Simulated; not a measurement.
# GeB4P: one candidate of a structure search, part 2 of 3

Aim: relax a trial structure of GeB4P and see where it ends.

DFT PBE, scalar-relativistic, plane waves, PAW.

### Step 4. Relaxation on the finer mesh

The end of the coarse run is made exact in the group found at a tolerance of 0.06 Å and reduced to its primitive cell.

input.yaml

```yaml
crystal:
  lattice:
    - [3.302151916, 0.0, 0.0]
    - [0.0, 3.302151916, 0.0]
    - [0.0, 0.0, 5.6468742336]
  atoms:
    - { symbol: Ge, position: [0.0, 0.0, 0.0] }
    - { symbol: B, position: [0.0, 0.0, 0.6384120953] }
    - { symbol: B, position: [0.5, 0.5, 0.1424304636] }
    - { symbol: B, position: [0.5, 0.5, 0.8575695364] }
    - { symbol: B, position: [0.0, 0.0, 0.3615879047] }
    - { symbol: P, position: [0.5, 0.5, 0.5] }
basis:
  ecutwfc: 420
kpoints:
  mp_grid: { grid: [12, 12, 8] }
hamiltonian:
  xc: pbe
scf:
  occupations: { method: gaussian, width: 0.1 }
output:
  forces: true
  stress: true
  eigenvalues: true
  write_density: true
  write_potential: true
  elf: true
  volumetric_format: npy
relax:
  adjacent_minimum: "off"
  f_tol: 0.01
  max_steps: 80
  cell: { stress_tol: 0.05 }
```

Launch:

```sh
dft run input.yaml --threads 1 --pin off --max-ram 2560MiB --backend cpu --events-out ev --progress --plain --runs-dir out
```

The log of the run:

```text
Warning: RAYON_NUM_THREADS=1 ignored (pool sized by the plan → 1); use --threads N
Engine: dft, aarch64-unknown-linux-gnu
Pseudopotentials: kind: paw
Pseudopotential: Ge, paw, valence charge 14, recommended cutoff 420 eV (normal), Ge.paw
Pseudopotential: B, paw, valence charge 3, recommended cutoff 420 eV (normal), B.paw
Pseudopotential: P, paw, valence charge 5, recommended cutoff 420 eV (normal), P.paw
Functional definition: PBE
  parameter kappa = 0.804
  parameter beta = 0.06672455060314922
  exchange = pbe_x(kappa = kappa, mu = beta*pi^2/3)
  correlation = pbe_c(beta = beta)
Crystal: 6 atoms, lattice volume = 61.575 Å³
Basis set: ecut = 420 eV, 1219 PW (Γ), exchange–correlation on 48×48×80 points (8 copies of the dense FFT grid, shifted against one another)
Bands: 22, of which v1, the nominal top of the filled ones, is band 16 counted from 1 (15 counted from 0)
Symmetry: 16 space group operations
Space group: P4/mmm (ITA 123), of the structure as read, at distance tolerance 3.9e-5 Å
k-points: 140 of 1152
Non-local potential: Ge, projectors of the file, l = 0: 2, l = 1: 2, l = 2: 3, l = 3: 1
Non-local potential: B, projectors of the file, l = 0: 2, l = 1: 2, l = 2: 1
Non-local potential: P, projectors of the file, l = 0: 2, l = 1: 2, l = 2: 2
PAW form: soft (Blöchl's): semilocal exchange-correlation on the pseudo side does not see the compensation charge
PAW one-centre angular grid: Ge, 590 points (default); XC on 64 Gauss nodes
PAW one-centre angular grid: B, 110 points (default); XC on 64 Gauss nodes
PAW one-centre angular grid: P, 110 points (default); XC on 64 Gauss nodes
Initial density: superposition of atomic densities (neutral atoms: chi_scale 0, normalization atom), corrected by the library's trained network
Initial wavefunctions: pseudopotential atomic-orbital guess
Functional: x = pbe(κ = 0.804, μ = 0.2195149727645171), c = pbe(β = 0.06672455060314922)
SCF iter   1: F=—  HF=-5666.606654 eV  |F-HF|=—  |Δ(HF+E_count)|=         —  Δρ=5.78e-3  dr2=2.35e-2  ethr=1.77e-3  ⟨swp⟩=5.4  Hψ=15137  notcnv=0
preconditioner: auto → Kerker (q_TF=auto, 2.433 Å⁻¹)  [metal: Δε(μ)=0.003 eV  Ē_g=15.517 eV  σ=0.100 eV  W_gap=0.02  n_scr=16 (ndim 8)  ℏωp=26.3 eV  f_vac=0.000  D(μ)=1.82/eV (n_scr^D=16)]
SCF iter   2: F=—  HF=-5666.602113 eV  |F-HF|=—  |Δ(HF+E_count)|=   4.54e-3  Δρ=2.88e-3  dr2=5.18e-3  ethr=7.58e-5  ⟨swp⟩=1.1  Hψ=4216  notcnv=0  defer=5
SCF iter   3: F=—  HF=-5666.601246 eV  |F-HF|=—  |Δ(HF+E_count)|=   8.67e-4  Δρ=5.27e-4  dr2=1.52e-4  ethr=1.67e-5  ⟨swp⟩=2.0  Hψ=3921  notcnv=0  defer=6
SCF iter   4: F=—  HF=-5666.601242 eV  |F-HF|=—  |Δ(HF+E_count)|=   3.71e-6  Δρ=2.08e-4  dr2=2.84e-5  ethr=4.91e-7  ⟨swp⟩=2.7  Hψ=4873  notcnv=0  defer=6
SCF iter   5: F=—  HF=-5666.601246 eV  |F-HF|=—  |Δ(HF+E_count)|=   3.94e-6  Δρ=6.70e-5  dr2=2.90e-6  ethr=9.15e-8  ⟨swp⟩=2.0  Hψ=4984  notcnv=0  defer=6
SCF iter   6: F=—  HF=-5666.601246 eV  |F-HF|=—  |Δ(HF+E_count)|=   2.10e-9  Δρ=1.75e-5  dr2=1.75e-7  ethr=9.37e-9  ⟨swp⟩=2.3  Hψ=5075  notcnv=0  defer=6
SCF iter   7: F=-5666.601246 eV  HF=-5666.601246 eV  |F-HF|=5.73e-9  |Δ(HF+E_count)|=   3.59e-8  Δρ=4.75e-6  dr2=1.02e-8  ethr=3.23e-10  ⟨swp⟩=11.3  Hψ=20387  notcnv=0
SCF 1 converged in 7 iterations: F = -5666.601246 eV  dr2 = 1.02e-8
relax step   1: F+E_penalty+E_count = -5666.60124629 eV  Δ(F+E_penalty+E_count) = +0.000e0 eV  max|allowed force component| = 2.726e-1 eV/Å  Δτ_max = 0.0000 Å  P = +0.853 GPa  Ω = 61.575 Å³  (7 SCF iters, dr2 threshold 1.00e-7 eV, accepted)
Crystal: 6 atoms, lattice volume = 62.402 Å³
Basis set: ecut = 420 eV, 1243 PW (Γ), exchange–correlation on 48×48×80 points (8 copies of the dense FFT grid, shifted against one another)
Initial density: handed on by an earlier stage of this run
Initial wavefunctions: those handed on with the density
iter 1 solved again at ethr=1.93e-6 eV; its pass at ethr=3.10e-3 eV (dr2=5.97e-4 eV) is discarded
SCF iter   1: F=—  HF=-5666.613185 eV  |F-HF|=—  |Δ(HF+E_count)|=         —  Δρ=1.22e-3  dr2=6.25e-4  ethr=1.93e-6  ⟨swp⟩=2.0  Hψ=17813  notcnv=0
preconditioner: auto → Kerker (q_TF=auto, 2.428 Å⁻¹)  [metal: Δε(μ)=0.009 eV  Ē_g=15.514 eV  σ=0.100 eV  W_gap=0.05  n_scr=16 (ndim 8)  ℏωp=26.2 eV  f_vac=0.000  D(μ)=2.31/eV (n_scr^D=16)]
SCF iter   2: F=—  HF=-5666.613097 eV  |F-HF|=—  |Δ(HF+E_count)|=   8.80e-5  Δρ=6.87e-4  dr2=1.97e-4  ethr=1.93e-6  ⟨swp⟩=1.0  Hψ=3080  notcnv=0
SCF iter   3: F=—  HF=-5666.613094 eV  |F-HF|=—  |Δ(HF+E_count)|=   3.12e-6  Δρ=7.92e-5  dr2=2.84e-6  ethr=6.35e-7  ⟨swp⟩=2.5  Hψ=4526  notcnv=0
SCF iter   4: F=—  HF=-5666.613092 eV  |F-HF|=—  |Δ(HF+E_count)|=   1.72e-6  Δρ=3.99e-5  dr2=7.85e-7  ethr=1.94e-9  ⟨swp⟩=10.1  Hψ=25069  notcnv=0
SCF iter   5: F=-5666.613092 eV  HF=-5666.613092 eV  |F-HF|=1.59e-8  |Δ(HF+E_count)|=   2.11e-7  Δρ=1.10e-5  dr2=8.02e-8  ethr=1.94e-9  ⟨swp⟩=8.0  Hψ=17627  notcnv=0
SCF 2 converged in 5 iterations: F = -5666.613092 eV  dr2 = 8.02e-8
relax step   2: F+E_penalty+E_count = -5666.61309213 eV  Δ(F+E_penalty+E_count) = -1.185e-2 eV  max|allowed force component| = 1.730e-1 eV/Å  Δτ_max = 0.0032 Å  P = -0.110 GPa  Ω = 62.402 Å³  energy of the carried Pulay correction = -8.447e-4 eV  (5 SCF iters, dr2 threshold 6.00e-7 eV, accepted)
Crystal: 6 atoms, lattice volume = 63.169 Å³
iter 1 solved again at ethr=2.00e-5 eV; its pass at ethr=3.10e-3 eV (dr2=6.21e-3 eV) is discarded
SCF iter   1: F=—  HF=-5666.628723 eV  |F-HF|=—  |Δ(HF+E_count)|=         —  Δρ=3.09e-3  dr2=6.37e-3  ethr=2.00e-5  ⟨swp⟩=1.4  Hψ=17963  notcnv=0
preconditioner: auto → Kerker (q_TF=auto, 2.423 Å⁻¹)  [metal: Δε(μ)=0.012 eV  Ē_g=15.464 eV  σ=0.100 eV  W_gap=0.07  n_scr=16 (ndim 8)  ℏωp=26.0 eV  f_vac=0.000  D(μ)=3.20/eV (n_scr^D=36)]
SCF iter   2: F=—  HF=-5666.627243 eV  |F-HF|=—  |Δ(HF+E_count)|=   1.48e-3  Δρ=1.62e-3  dr2=1.57e-3  ethr=2.00e-5  ⟨swp⟩=1.1  Hψ=3094  notcnv=0
SCF iter   3: F=—  HF=-5666.626730 eV  |F-HF|=—  |Δ(HF+E_count)|=   5.13e-4  Δρ=2.52e-4  dr2=3.37e-5  ethr=5.05e-6  ⟨swp⟩=2.2  Hψ=4113  notcnv=0
SCF iter   4: F=—  HF=-5666.626746 eV  |F-HF|=—  |Δ(HF+E_count)|=   1.65e-5  Δρ=9.81e-5  dr2=5.89e-6  ethr=1.09e-7  ⟨swp⟩=2.0  Hψ=5128  notcnv=0
SCF iter   5: F=—  HF=-5666.626743 eV  |F-HF|=—  |Δ(HF+E_count)|=   3.48e-6  Δρ=4.27e-5  dr2=9.89e-7  ethr=1.90e-8  ⟨swp⟩=2.4  Hψ=5098  notcnv=0
SCF iter   6: F=-5666.626743 eV  HF=-5666.626743 eV  |F-HF|=1.05e-9  |Δ(HF+E_count)|=   5.49e-8  Δρ=6.99e-6  dr2=2.79e-8  ethr=1.94e-9  ⟨swp⟩=9.1  Hψ=19751  notcnv=0
SCF 3 converged in 6 iterations: F = -5666.626743 eV  dr2 = 2.79e-8
relax step   3: F+E_penalty+E_count = -5666.62674294 eV  Δ(F+E_penalty+E_count) = -1.365e-2 eV  max|allowed force component| = 1.403e-1 eV/Å  Δτ_max = 0.0063 Å  P = -0.148 GPa  Ω = 63.169 Å³  energy of the carried Pulay correction = -1.617e-3 eV  (6 SCF iters, dr2 threshold 6.00e-7 eV, accepted)
[... from here on, the SCF cycles and remarks between the steps are left out ...]
relax step   4: F+E_penalty+E_count = -5666.67333789 eV  Δ(F+E_penalty+E_count) = -4.659e-2 eV  max|allowed force component| = 2.430e0 eV/Å  Δτ_max = 0.0187 Å  P = +1.918 GPa  Ω = 66.820 Å³  energy of the carried Pulay correction = -5.170e-3 eV  (7 SCF iters, dr2 threshold 6.00e-7 eV, accepted)
relax step   5: F+E_penalty+E_count = -5666.72175086 eV  Δ(F+E_penalty+E_count) = -4.841e-2 eV  max|allowed force component| = 6.042e-1 eV/Å  Δτ_max = 0.0210 Å  P = +0.078 GPa  Ω = 65.549 Å³  energy of the carried Pulay correction = -3.956e-3 eV  (6 SCF iters, dr2 threshold 6.00e-7 eV, accepted)
relax step   6: F+E_penalty+E_count = -5666.78874988 eV  Δ(F+E_penalty+E_count) = -6.700e-2 eV  max|allowed force component| = 2.977e-1 eV/Å  Δτ_max = 0.0240 Å  P = +0.766 GPa  Ω = 67.461 Å³  energy of the carried Pulay correction = -5.772e-3 eV  (7 SCF iters, dr2 threshold 6.00e-7 eV, accepted)
relax step   7: F+E_penalty+E_count = -5666.69890920 eV  Δ(F+E_penalty+E_count) = +8.984e-2 eV  max|allowed force component| = 5.439e-1 eV/Å  Δτ_max = 0.0298 Å  P = +4.281 GPa  Ω = 70.955 Å³  energy of the carried Pulay correction = -8.958e-3 eV  (7 SCF iters, dr2 threshold 6.00e-7 eV, rejected (line search))
relax step   8: F+E_penalty+E_count = -5666.79997020 eV  Δ(F+E_penalty+E_count) = -1.122e-2 eV  max|allowed force component| = 1.119e-1 eV/Å  Δτ_max = 0.0076 Å  P = -1.430 GPa  Ω = 69.604 Å³  energy of the carried Pulay correction = -7.746e-3 eV  (10 SCF iters, accepted)
relax step   9: F+E_penalty+E_count = -5666.80437261 eV  Δ(F+E_penalty+E_count) = -4.402e-3 eV  max|allowed force component| = 7.901e-2 eV/Å  Δτ_max = 0.0066 Å  P = +0.031 GPa  Ω = 69.351 Å³  energy of the carried Pulay correction = -7.517e-3 eV  (6 SCF iters, dr2 threshold 6.00e-7 eV, accepted)
relax step  10: F+E_penalty+E_count = -5666.80507080 eV  Δ(F+E_penalty+E_count) = -6.982e-4 eV  max|allowed force component| = 2.154e-2 eV/Å  Δτ_max = 0.0028 Å  P = -0.100 GPa  Ω = 69.120 Å³  energy of the carried Pulay correction = -7.306e-3 eV  (4 SCF iters, dr2 threshold 6.00e-7 eV, accepted)
relax step  11: F+E_penalty+E_count = -5666.80509755 eV  Δ(F+E_penalty+E_count) = -2.675e-5 eV  max|allowed force component| = 9.888e-3 eV/Å  Δτ_max = 0.0004 Å  P = +0.001 GPa  Ω = 69.142 Å³  energy of the carried Pulay correction = -7.326e-3 eV  (4 SCF iters, dr2 threshold 2.87e-7 eV, accepted)
relax step  12: F+E_penalty+E_count = -5666.82755533 eV  Δ(F+E_penalty+E_count) = -2.246e-2 eV  max|allowed force component| = 3.713e-3 eV/Å  Δτ_max = 0.0000 Å  P = +0.373 GPa  Ω = 69.142 Å³  stress off target by 5.41e-1 GPa  SCF on the basis re-selected at this cell (its energy is not comparable with the rows above)  (7 SCF iters)
relax step  13: F+E_penalty+E_count = -5666.82811414 eV  Δ(F+E_penalty+E_count) = -5.588e-4 eV  max|allowed force component| = 8.924e-3 eV/Å  Δτ_max = 0.0007 Å  P = +0.073 GPa  Ω = 69.634 Å³  energy of the carried Pulay correction = -4.929e-4 eV  (4 SCF iters, dr2 threshold 6.00e-7 eV, accepted)
relax step  14: F+E_penalty+E_count = -5666.82795419 eV  Δ(F+E_penalty+E_count) = +1.600e-4 eV  max|allowed force component| = 1.238e-3 eV/Å  Δτ_max = 0.0002 Å  P = -0.045 GPa  Ω = 69.820 Å³  energy of the carried Pulay correction = -6.849e-4 eV  (5 SCF iters, dr2 threshold 2.57e-8 eV, accepted)
relax step  15: F+E_penalty+E_count = -5666.82802918 eV  Δ(F+E_penalty+E_count) = -7.499e-5 eV  max|allowed force component| = 5.101e-4 eV/Å  Δτ_max = 0.0000 Å  P = -0.001 GPa  Ω = 69.757 Å³  energy of the carried Pulay correction = -6.202e-4 eV  (5 SCF iters, dr2 threshold 6.55e-9 eV, accepted)
iter 1 solved again at ethr=2.61e-7 eV; its pass at ethr=3.10e-3 eV (dr2=8.11e-5 eV) is discarded
SCF iter   1: F=—  HF=-5666.827863 eV  |F-HF|=—  |Δ(HF+E_count)|=         —  Δρ=4.06e-4  dr2=2.41e-6  ethr=2.61e-7  ⟨swp⟩=3.8  Hψ=24302  notcnv=0
SCF iter   2: F=—  HF=-5666.828469 eV  |F-HF|=—  |Δ(HF+E_count)|=   6.06e-4  Δρ=2.05e-4  dr2=6.18e-7  ethr=7.77e-9  ⟨swp⟩=2.1  Hψ=3961  notcnv=0
SCF iter   3: F=—  HF=-5666.828648 eV  |F-HF|=—  |Δ(HF+E_count)|=   1.79e-4  Δρ=3.81e-6  dr2=2.68e-9  ethr=1.99e-9  ⟨swp⟩=1.1  Hψ=3129  notcnv=0
SCF iter   4: F=—  HF=-5666.828648 eV  |F-HF|=—  |Δ(HF+E_count)|=   3.37e-8  Δρ=7.28e-7  dr2=2.56e-10  ethr=8.65e-12  ⟨swp⟩=2.1  Hψ=5376  notcnv=0
SCF iter   5: F=-5666.828648 eV  HF=-5666.828648 eV  |F-HF|=2.55e-11  |Δ(HF+E_count)|=  1.82e-11  Δρ=2.78e-7  dr2=3.57e-11  ethr=1.00e-12  ⟨swp⟩=8.3  Hψ=16087  notcnv=0
SCF 16 converged in 5 iterations: F = -5666.828648 eV  dr2 = 3.57e-11
relax step  16: F+E_penalty+E_count = -5666.82864816 eV  Δ(F+E_penalty+E_count) = -6.190e-4 eV  max|allowed force component| = 5.550e-4 eV/Å  Δτ_max = 0.0000 Å  P = -0.001 GPa  Ω = 69.757 Å³  stress off target by 8.08e-3 GPa  SCF on the basis re-selected at this cell (its energy is not comparable with the rows above)  (5 SCF iters)
basis re-selected at this cell: Δ(F+E_penalty+E_count) = -6.190e-4 eV, ΔP = -0.001 GPa vs the last step (what re-selecting the basis moved, of the pressure what is left beyond the Pulay correction that the steps carried, after the strain that the cell walked since its last selection, with what the two solves' SCF thresholds leave and, on support functions, any second-order correction that the steps lacked; it is no measure of the basis error at this ecutwfc). This SCF's stress stands 8.08e-3 GPa from its target on what of the cell is left free (relax.cell.stress_tol is 5.00e-2 GPa) and its largest allowed force component is 5.55e-4 eV/Å (relax.f_tol is 1.00e-2 eV/Å): within both
SCF converged after 5 iterations
Free energy (F): -5666.828648 eV
Harris-Foulkes:  -5666.828648 eV  (|F-HF|=2.55e-11)
Internal energy: -5666.821289 eV  (E = F + TS)
E sigma→0 (E₀):  -5666.824968 eV
Entropy (-TS):   -0.007359 eV (-1.227 meV/atom)
Fermi energy:    9.473761 eV
--- Per-component energies (eV) ---
  E_band       = -101.417283
  E_kinetic    = 364.837301
  E_local      = -2746.649392  (includes V_loc(G=0)·N_el)
  E_nonlocal   = 502.286451
  E_hartree    = 1190.795535
  E_xc         = -261.030662
  E_vxc        = -272.053554  (∫ρ·V_xc dr)
  E_paw        = -2903.678713  (= ΣΔE_a)
  E_vpaw       = -331.429232  (= ΣTr[D̂ρ^β])
  E_aug_tail   = 0.000271  (compensation charges beyond the density's cutoff)
  E_ewald      = -1813.382081
  E_smearing   = -0.007359  (= −TS)
  E_closure    = -0.000000  (closes the sum)
  Σ components = -5666.828648   (vs F -5666.828648, Δ=0.00e0)
--- Forces (eV/Å), atoms counted from 1 ---
  atom   1  Ge     0.00000000     0.00000000     0.00000000
  atom   2  B      0.00000000     0.00000000     0.00034866
  atom   3  B      0.00000000     0.00000000    -0.00055498
  atom   4  B     -0.00000000     0.00000000     0.00055498
  atom   5  B     -0.00000000     0.00000000    -0.00034866
  atom   6  P      0.00000000     0.00000000     0.00000000
  max |Σ_I F_I| component: 3.47e-18 eV/Å
--- Stress (GPa, compression-positive) ---
        0.002133      -0.000000      -0.000000
       -0.000000       0.002133      -0.000000
       -0.000000      -0.000000      -0.008083
  P = ⅓ Tr σ = -0.0013 GPa (-0.013 kbar)
--- Band table (eV; the first three rows and the last of 140) ---
  k-point 0: bands = ["-16.1534", "-16.1414", "-16.1167", "-16.0247", "-16.0247", "-5.6013", "-1.8773", "-0.4547", "1.9052", "4.1472", "4.3161", "4.3161", "4.8139", "8.8129", "8.8129", "10.1691", "10.1691", "11.9446", "11.9446", "12.1208", "12.1685", "13.7528"]
  k-point 1: bands = ["-16.1534", "-16.1414", "-16.1166", "-16.0247", "-16.0247", "-5.5385", "-2.3495", "0.1110", "1.9450", "3.9467", "4.3942", "4.3942", "4.8997", "8.1624", "8.1624", "10.9290", "10.9290", "11.8018", "12.0348", "12.0348", "12.1983", "13.3436"]
  k-point 2: bands = ["-16.1534", "-16.1414", "-16.1165", "-16.0248", "-16.0248", "-5.3552", "-3.0829", "1.1028", "2.0672", "3.5910", "4.6247", "4.6247", "4.8586", "7.2367", "7.2367", "11.1482", "11.9612", "11.9612", "12.4276", "12.5030", "12.5030", "12.7505"]
  k-point 139: bands = ["-16.1554", "-16.1322", "-16.1088", "-16.0295", "-16.0295", "-2.7636", "-0.7359", "-0.1427", "0.0936", "2.7464", "2.7464", "3.2185", "3.2185", "3.8103", "4.9385", "10.2734", "11.9975", "13.0484", "13.0484", "13.1683", "13.1683", "14.0975"]
--- Relaxed structure (14 steps of the walk, 13 accepted, 2 SCFs on fresh bases) ---
  F+E_penalty+E_count = -5666.82864816 eV   max|allowed force component| = 5.550e-4 eV/Å   (the final SCF, on the basis selected at the relaxed cell)
  cell:  # Å, volume = 69.7573 Å³
    - [3.630311429719743, -6.542797879353453e-34, 0.0]
    - [-6.140164163700933e-34, 3.630311429719743, 0.0]
    - [0.0, 0.0, 5.2930016051242]
  atoms:
    - { symbol: Ge, position: [-5.684261133772226e-35, -2.5373093344207844e-36, -8.480018142871768e-20] }
    - { symbol: B, position: [-2.4946957681284926e-35, 1.3875736605095281e-37, 0.6411835965561141] }
    - { symbol: B, position: [0.5, 0.5, 0.14763016150450167] }
    - { symbol: B, position: [0.5, 0.5, 0.8523698384954985] }
    - { symbol: B, position: [-3.9755654021773683e-35, 3.470714042660925e-36, 0.3588164034438859] }
    - { symbol: P, position: [0.5, 0.5, 0.5000000000000001] }
```

Wall time 3.9 min (1 thread of Arm Neoverse V1, shared host); peak memory 0.47 GiB.

Step by step:

| step | E - E(step 1) (eV/cell) | largest force component (eV/Å) | pressure (GPa) | volume (Å³) |
| --- | --- | --- | --- | --- |
| 1 | 0.0000 | 0.2726 | 0.85 | 61.57 |
| 2 | -0.0118 | 0.1730 | -0.11 | 62.40 |
| 3 | -0.0255 | 0.1403 | -0.15 | 63.17 |
| 4 | -0.0721 | 2.4297 | 1.92 | 66.82 |
| 5 | -0.1205 | 0.6042 | 0.08 | 65.55 |
| 6 | -0.1875 | 0.2977 | 0.77 | 67.46 |
| 7 | -0.0977 | 0.5439 | 4.28 | 70.95 |
| 8 | -0.1987 | 0.1119 | -1.43 | 69.60 |
| 9 | -0.2031 | 0.0790 | 0.03 | 69.35 |
| 10 | -0.2038 | 0.0215 | -0.10 | 69.12 |
| 11 | -0.2039 | 0.0099 | 0.00 | 69.14 |
| 12 | -0.2263 | 0.0037 | 0.37 | 69.14 |
| 13 | -0.2269 | 0.0089 | 0.07 | 69.63 |
| 14 | -0.2267 | 0.0012 | -0.04 | 69.82 |
| 15 | -0.2268 | 0.0005 | 0.00 | 69.76 |
| 16 | -0.2274 | 0.0006 | 0.00 | 69.76 |

Step 1 is the start. Steps 12, 16 each repeat the geometry before them on a plane-wave basis chosen anew, so the energy can jump there without any move. Step 7 was tried and not accepted.

|  | before | after | change |
| --- | --- | --- | --- |
| a (Å) | 3.302 | 3.630 | +9.9 % |
| b (Å) | 3.302 | 3.630 | +9.9 % |
| c (Å) | 5.647 | 5.293 | -6.3 % |
| volume (Å³/atom) | 10.26 | 11.63 | +13.3 % |
| shortest distance (Å) | 1.563 | 1.495 | -4.4 % |
| space group (0.01 Å) | P4/mmm | P4/mmm | same |

Forces and stress were held to the start's 16 operations: a distortion of lower symmetry was not tested.

Density in a lattice plane of the grid's cell (edges 3.63 and 5.29 Å, at 0.000 of the third edge), which holds Ge and B.

Ten even steps from ' ' (0.06 e/Å³) to '@' (56.72 e/Å³):
```
==::                          ::
                                
                                
                                
                                
                                
                                
                                
                                
                                
                                
                                
                                
                                
                                
                                
                                
                                
==::                          ::
@@++..                      ..++
```
Columns run along the first of these edges and rows up along the second, over one cell in 16 and 20 even steps from the bottom left corner. Atoms in the plane (fractional): Ge at (1.00, 1.00), B at (1.00, 0.64), B at (1.00, 0.36).

ELF in the same plane.

Ten even steps from '0' (0.00) to '9' (0.91):
```
0013321111123310
2234331101133432
6665431000134566
9987531000135789
9987521000125789
3355421000124553
0024431000134420
1246531000135642
8888641101146888
9998742101247899
8888641101146888
1246531000135642
0024431000134420
3355421000124553
9987521000125789
9987531000135789
6665431000134566
2234331101133432
0013321111123310
3002322111223200
```
Columns run along the first of these edges and rows up along the second, over one cell in 16 and 20 even steps from the bottom left corner. Atoms in the plane (fractional): Ge at (1.00, 1.00), B at (1.00, 0.64), B at (1.00, 0.36).

Both are smooth fields of the valence electrons: close to the nuclei they are not physical.

The highest ELF values outside the cores: 0.91 on the B–P line, 0.8 Å from B; 0.91 on the B–B line, 0.6 Å from B; 0.89 on the B–Ge line, 0.7 Å from B.

### Step 5. Changed: xc pbesol, ecutwfc left out

input.yaml

```yaml
crystal:
  lattice:
    - [3.6303114297, 0.0, 0.0]
    - [0.0, 3.6303114297, 0.0]
    - [0.0, 0.0, 5.2930016051]
  atoms:
    - { symbol: Ge, position: [0.0, 0.0, 0.0] }
    - { symbol: B, position: [0.0, 0.0, 0.6411835966] }
    - { symbol: B, position: [0.5, 0.5, 0.1476301615] }
    - { symbol: B, position: [0.5, 0.5, 0.8523698385] }
    - { symbol: B, position: [0.0, 0.0, 0.3588164034] }
    - { symbol: P, position: [0.5, 0.5, 0.5] }
kpoints:
  mp_grid: { grid: [12, 12, 8] }
hamiltonian:
  xc: pbesol
scf:
  occupations: { method: gaussian, width: 0.1 }
output:
  forces: true
  eigenvalues: true
  stress: true
```

Launch:

```sh
dft run input.yaml --threads 1 --pin off --max-ram 2560MiB --backend cpu --events-out ev --progress --plain --runs-dir out
```

The log of the run, cut to the lines that bear on the results:

```text
Warning: RAYON_NUM_THREADS=1 ignored (pool sized by the plan → 1); use --threads N
[...]
Pseudopotentials: kind: paw
Pseudopotential: Ge, paw, valence charge 14, recommended cutoff 420 eV (normal), Ge.paw
Pseudopotential: B, paw, valence charge 3, recommended cutoff 420 eV (normal), B.paw
Pseudopotential: P, paw, valence charge 5, recommended cutoff 420 eV (normal), P.paw
Functional definition: PBEsol
[...]
Crystal: 6 atoms, lattice volume = 69.757 Å³
[...]
  atom   3  B      0.00000000     0.00000000     0.13359960
  atom   4  B      0.00000000     0.00000000    -0.13359960
  atom   5  B      0.00000000     0.00000000    -0.23219782
  atom   6  P     -0.00000000    -0.00000000     0.00000000
[...]
--- Stress (GPa, compression-positive) ---
       -3.412047       0.000000       0.000000
        0.000000      -3.412047       0.000000
        0.000000       0.000000      -1.887482
  P = ⅓ Tr σ = -2.9039 GPa (-29.039 kbar)
--- Band table (eV; the first three rows and the last of 140) ---
[... band rows left out ...]
[...]
```

Run time: 14 s. Hardware: 1 thread of Arm Neoverse V1, shared host; peak memory 0.44 GiB.

```csv
run,ending,energy change,pressure (GPa),gap (eV),force (eV/Å),cycles,time
step 4,converged,-,0.0,0.00,0.00,-,3.9 min
variant,converged,not comparable,-2.9,0.00,0.23,7,14 s
```

A change of functional puts the total energy on another scale; the pressure goes from 0.0 to -2.9 GPa and the largest force goes from 0.00 to 0.23 eV/Å. At this fixed cell a lower pressure means that this functional prefers a smaller volume than the reference.

(Part 2 of 3 ends here.)
